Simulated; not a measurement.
# C2H2AlCl: a few dozen steps of dynamics

Aim: follow C2H2AlCl for 30 steps with a Langevin thermostat (700 K) and see how far bonds stretch and how energy moves between motion and potential.

The runs use an electronic-structure code, Gaussian basis; revPBE/def2-SVP.

## 1. Structure used throughout

The geometry comes from an earlier relaxation with PBE0-D4/def2-TZVP; it is a stationary point.

6 atoms, charge 0, spin multiplicity 1.

Atoms are counted from 1 here; the program's logs count them from 0.

Bond lengths: Cl1–Al2 2.073 Å, Al2–C3 1.839 Å, Al2–C4 1.839 Å, C3–C4 1.375 Å, C3–H5 1.089 Å, C4–H6 1.089 Å. Angles: Cl1–Al2–C3 158.0°, Cl1–Al2–C4 158.0°, C3–Al2–C4 43.9°, Al2–C3–C4 68.0°, Al2–C3–H5 164.8°, C4–C3–H5 127.1°, Al2–C4–C3 68.0°, Al2–C4–H6 164.8°, C3–C4–H6 127.2°.

## 2. The run

Input file in.yaml:

```yaml
crystal:
  periodic: [false, false, false]
  atoms:
    - {symbol: Cl, position_ang: [-1.447354, -2.635838, 0.960116]}
    - {symbol: Al, position_ang: [-0.491402, -0.910316, 0.323989]}
    - {symbol: C, position_ang: [0.753287, 0.128824, -0.543046]}
    - {symbol: C, position_ang: [-0.163060, 0.889878, 0.144257]}
    - {symbol: H, position_ang: [1.591241, 0.487393, -1.138353]}
    - {symbol: H, position_ang: [-0.200611, 1.976059, 0.206938]}
basis:
  gaussian: {orbitals: def2-SVP}
hamiltonian: {xc: {name: revPBE}}
md: {timestep: 1 fs, n_steps: 30, ensemble: nvt_langevin, temperature: 700, initial_velocities: maxwell_boltzmann, friction: 0.01, seed: 497}
```

Started as:

```
$ dft run in.yaml --threads 2 --pin off --events-out ev --progress --plain --max-ram 4352MiB
```

Log:

```text
Functional definition: revPBE
  name "revPBE"
  cite "Zhang & Yang, Phys. Rev. Lett. 80, 890 (1998) doi:10.1103/PhysRevLett.80.890"
  cite "Perdew, Burke & Ernzerhof, Phys. Rev. Lett. 77, 3865 (1996) doi:10.1103/PhysRevLett.77.3865"
  parameter kappa = 1.245
  parameter beta = 0.06672455060314922
  exchange = pbe_x(kappa = kappa, mu = beta*pi^2/3)
  correlation = pbe_c(beta = beta)
820 factors; their error is unknown
mean field evaluation 1: about -21203.9431 eV, gradient 5.7e1 eV
mean field evaluation 2: about -21136.7002 eV, gradient 1.4e2 eV
mean field evaluation 4: about -21213.5566 eV, gradient 1.0e1 eV
mean field evaluation 8: about -21213.8504 eV, gradient 1.2e-1 eV
mean field evaluation 16: about -21213.8046 eV, gradient 2.6e-5 eV
mean field -21213.80462147 eV, -779.5929406058 hartree, gradient 2.6e-5 eV, S^2 0.000000; 0 other end points of the search recorded, 0 dependent functions left out
the calculation of the forces begins
reference -21213.80466136 eV, -779.5929420719 hartree; 22, 22 occupied and 52, 52 virtual orbitals, 820 factors
md step     0: t =     0.00 fs  T =   583.3 K  F+E_penalty+E_count = -21213.80462147 eV  E_kin = 0.452410 eV  (26 SCF iters)
these checks for a lower state are left out or cut short: starts, cluster_reference, orbital_swaps, neighbouring_geometries, increment
820 factors; their error is unknown
mean field -21213.76474832 eV, -779.5914752947 hartree, gradient 8.0e-6 eV, S^2 0.000000; 0 other end points of the search recorded, 0 dependent functions left out
the calculation of the forces begins
reference -21213.76478810 eV, -779.5914767563 hartree; 22, 22 occupied and 52, 52 virtual orbitals, 820 factors
md step     1: t =     1.00 fs  T =   550.1 K  F+E_penalty+E_count = -21213.76474832 eV  E_kin = 0.426606 eV  (30 SCF iters)
these checks for a lower state are left out or cut short: starts, cluster_reference, orbital_swaps, neighbouring_geometries, increment
820 factors; their error is unknown
mean field -21213.71975677 eV, -779.5898218857 hartree, gradient 7.9e-6 eV, S^2 0.000000; 0 other end points of the search recorded, 0 dependent functions left out
the calculation of the forces begins
reference -21213.71979645 eV, -779.5898233439 hartree; 22, 22 occupied and 52, 52 virtual orbitals, 820 factors
md step     2: t =     2.00 fs  T =   449.5 K  F+E_penalty+E_count = -21213.71975677 eV  E_kin = 0.348585 eV  (29 SCF iters)
[... from here on, the SCF cycles and remarks between the steps are left out ...]
md step     3: t =     3.00 fs  T =   430.3 K  F+E_penalty+E_count = -21213.67632451 eV  E_kin = 0.333761 eV  (29 SCF iters)
md step     4: t =     4.00 fs  T =   401.5 K  F+E_penalty+E_count = -21213.63280453 eV  E_kin = 0.311369 eV  (29 SCF iters)
md step     5: t =     5.00 fs  T =   391.5 K  F+E_penalty+E_count = -21213.61424896 eV  E_kin = 0.303605 eV  (29 SCF iters)
md step     6: t =     6.00 fs  T =   413.1 K  F+E_penalty+E_count = -21213.63298326 eV  E_kin = 0.320419 eV  (30 SCF iters)
md step     7: t =     7.00 fs  T =   431.7 K  F+E_penalty+E_count = -21213.67358516 eV  E_kin = 0.334810 eV  (31 SCF iters)
md step     8: t =     8.00 fs  T =   472.8 K  F+E_penalty+E_count = -21213.71659065 eV  E_kin = 0.366709 eV  (30 SCF iters)
md step     9: t =     9.00 fs  T =   474.6 K  F+E_penalty+E_count = -21213.74022848 eV  E_kin = 0.368072 eV  (30 SCF iters)
md step    10: t =    10.00 fs  T =   560.4 K  F+E_penalty+E_count = -21213.73900062 eV  E_kin = 0.434649 eV  (29 SCF iters)
md step    11: t =    11.00 fs  T =   527.0 K  F+E_penalty+E_count = -21213.72790329 eV  E_kin = 0.408687 eV  (30 SCF iters)
md step    12: t =    12.00 fs  T =   510.5 K  F+E_penalty+E_count = -21213.72656267 eV  E_kin = 0.395904 eV  (30 SCF iters)
md step    13: t =    13.00 fs  T =   452.5 K  F+E_penalty+E_count = -21213.71356759 eV  E_kin = 0.350938 eV  (30 SCF iters)
md step    14: t =    14.00 fs  T =   414.0 K  F+E_penalty+E_count = -21213.67382153 eV  E_kin = 0.321055 eV  (31 SCF iters)
md step    15: t =    15.00 fs  T =   404.2 K  F+E_penalty+E_count = -21213.62837945 eV  E_kin = 0.313460 eV  (31 SCF iters)
md step    16: t =    16.00 fs  T =   431.9 K  F+E_penalty+E_count = -21213.60589071 eV  E_kin = 0.334990 eV  (31 SCF iters)
md step    17: t =    17.00 fs  T =   441.4 K  F+E_penalty+E_count = -21213.61455633 eV  E_kin = 0.342302 eV  (27 SCF iters)
md step    18: t =    18.00 fs  T =   499.9 K  F+E_penalty+E_count = -21213.64155579 eV  E_kin = 0.387737 eV  (31 SCF iters)
md step    19: t =    19.00 fs  T =   502.2 K  F+E_penalty+E_count = -21213.66257495 eV  E_kin = 0.389514 eV  (31 SCF iters)
md step    20: t =    20.00 fs  T =   448.1 K  F+E_penalty+E_count = -21213.66716314 eV  E_kin = 0.347545 eV  (31 SCF iters)
md step    21: t =    21.00 fs  T =   473.9 K  F+E_penalty+E_count = -21213.66190862 eV  E_kin = 0.367547 eV  (31 SCF iters)
md step    22: t =    22.00 fs  T =   438.9 K  F+E_penalty+E_count = -21213.66568013 eV  E_kin = 0.340396 eV  (29 SCF iters)
md step    23: t =    23.00 fs  T =   459.4 K  F+E_penalty+E_count = -21213.68963128 eV  E_kin = 0.356265 eV  (31 SCF iters)
md step    24: t =    24.00 fs  T =   393.1 K  F+E_penalty+E_count = -21213.69298045 eV  E_kin = 0.304861 eV  (31 SCF iters)
md step    25: t =    25.00 fs  T =   320.6 K  F+E_penalty+E_count = -21213.66011093 eV  E_kin = 0.248644 eV  (31 SCF iters)
md step    26: t =    26.00 fs  T =   221.8 K  F+E_penalty+E_count = -21213.61606043 eV  E_kin = 0.172002 eV  (31 SCF iters)
md step    27: t =    27.00 fs  T =   254.7 K  F+E_penalty+E_count = -21213.58788595 eV  E_kin = 0.197496 eV  (31 SCF iters)
md step    28: t =    28.00 fs  T =   262.9 K  F+E_penalty+E_count = -21213.59118838 eV  E_kin = 0.203915 eV  (31 SCF iters)
md step    29: t =    29.00 fs  T =   322.8 K  F+E_penalty+E_count = -21213.61363014 eV  E_kin = 0.250376 eV  (31 SCF iters)
these checks for a lower state are left out or cut short: starts, cluster_reference, orbital_swaps, neighbouring_geometries, increment
820 factors; their error is unknown
mean field -21213.62685501 eV, -779.5864078089 hartree, gradient 1.2e-5 eV, S^2 0.000000; 0 other end points of the search recorded, 0 dependent functions left out
the calculation of the forces begins
reference -21213.62689477 eV, -779.5864092701 hartree; 22, 22 occupied and 52, 52 virtual orbitals, 820 factors
820 factors; their error is unknown
mean field evaluation 256: about -21213.6739 eV, gradient 1.5e-1 eV
mean field -21213.62685501 eV, -779.5864078089 hartree, gradient 1.4e-5 eV, S^2 0.000000; 1 other end points of the search recorded, 0 dependent functions left out
the calculation of the forces begins
reference -21213.62689477 eV, -779.5864092701 hartree; 22, 22 occupied and 52, 52 virtual orbitals, 820 factors
md step    30: t =    30.00 fs  T =   339.5 K  F+E_penalty+E_count = -21213.62685501 eV  E_kin = 0.263293 eV  (28 SCF iters)
Total energy: -21213.62689477 eV, -779.5864092701 hartree
Atom 0 at    -1.393795    -2.761509     1.050384 Å, force     0.219257     1.097820    -0.502654 eV/Å
Atom 1 at    -0.690537    -0.858280     0.210899 Å, force     0.668975    -0.416026     0.064059 eV/Å
Atom 2 at     0.717419     0.137628    -0.655155 Å, force    -0.253326    -2.149724    -0.367265 eV/Å
Atom 3 at    -0.126175     0.940765     0.020347 Å, force    -1.364369     1.346061     1.491913 eV/Å
Atom 4 at     1.614228     0.398822    -1.195110 Å, force     0.877155     0.308967    -0.487248 eV/Å
Atom 5 at    -0.039872     2.034715     0.238781 Å, force    -0.147692    -0.187098    -0.198805 eV/Å
Dipole moment:    -0.059184     0.139454    -0.071306 e Å
```

It took 30 s on 2 threads of Arm Neoverse V1, shared host.

## 3. The trajectory

One row in 2; energies are counted from the first frame:

```tsv
time (fs)	T (K)	potential (meV)	C3–C4 (Å)
0.0	583	0.0	1.375
2.0	449	84.9	1.344
4.0	401	171.8	1.329
6.0	413	171.6	1.339
8.0	473	88.0	1.372
10.0	560	65.6	1.412
12.0	510	78.1	1.445
14.0	414	130.8	1.463
16.0	432	198.7	1.470
18.0	500	163.1	1.464
20.0	448	137.5	1.444
22.0	439	138.9	1.411
24.0	393	111.6	1.370
26.0	222	188.6	1.342
28.0	263	213.4	1.333
30.0	339	177.8	1.346
```

Positions (Å) and forces (eV/Å) at 30.0 fs:

```xyz
6

Cl   -1.394   -2.762    1.050    0.219    1.098   -0.503
Al   -0.691   -0.858    0.211    0.669   -0.416    0.064
C     0.717    0.138   -0.655   -0.253   -2.150   -0.367
C    -0.126    0.941    0.020   -1.364    1.346    1.492
H     1.614    0.399   -1.195    0.877    0.309   -0.487
H    -0.040    2.035    0.239   -0.148   -0.187   -0.199
```

## 4. Results

| quantity | value |
| --- | --- |
| length | 30 steps of 1.0 fs |
| temperature, first and last frame | 583, 339 K |
| temperature, second half | mean 388 K, from 222 to 502 K |
| swing of the potential | 217 meV |
| range of C3–C4 | 1.329 to 1.470 Å |

**Reading.** From 583 K at the start the temperature swings between 222 and 583 K: with 6 atoms there is no steady value. The first value differs from the one set because the log counts other degrees of freedom than the draw of velocities did. C3–C4 swings most, by 0.14 Å; no bond breaks. A run of 30 fs gives no averages.
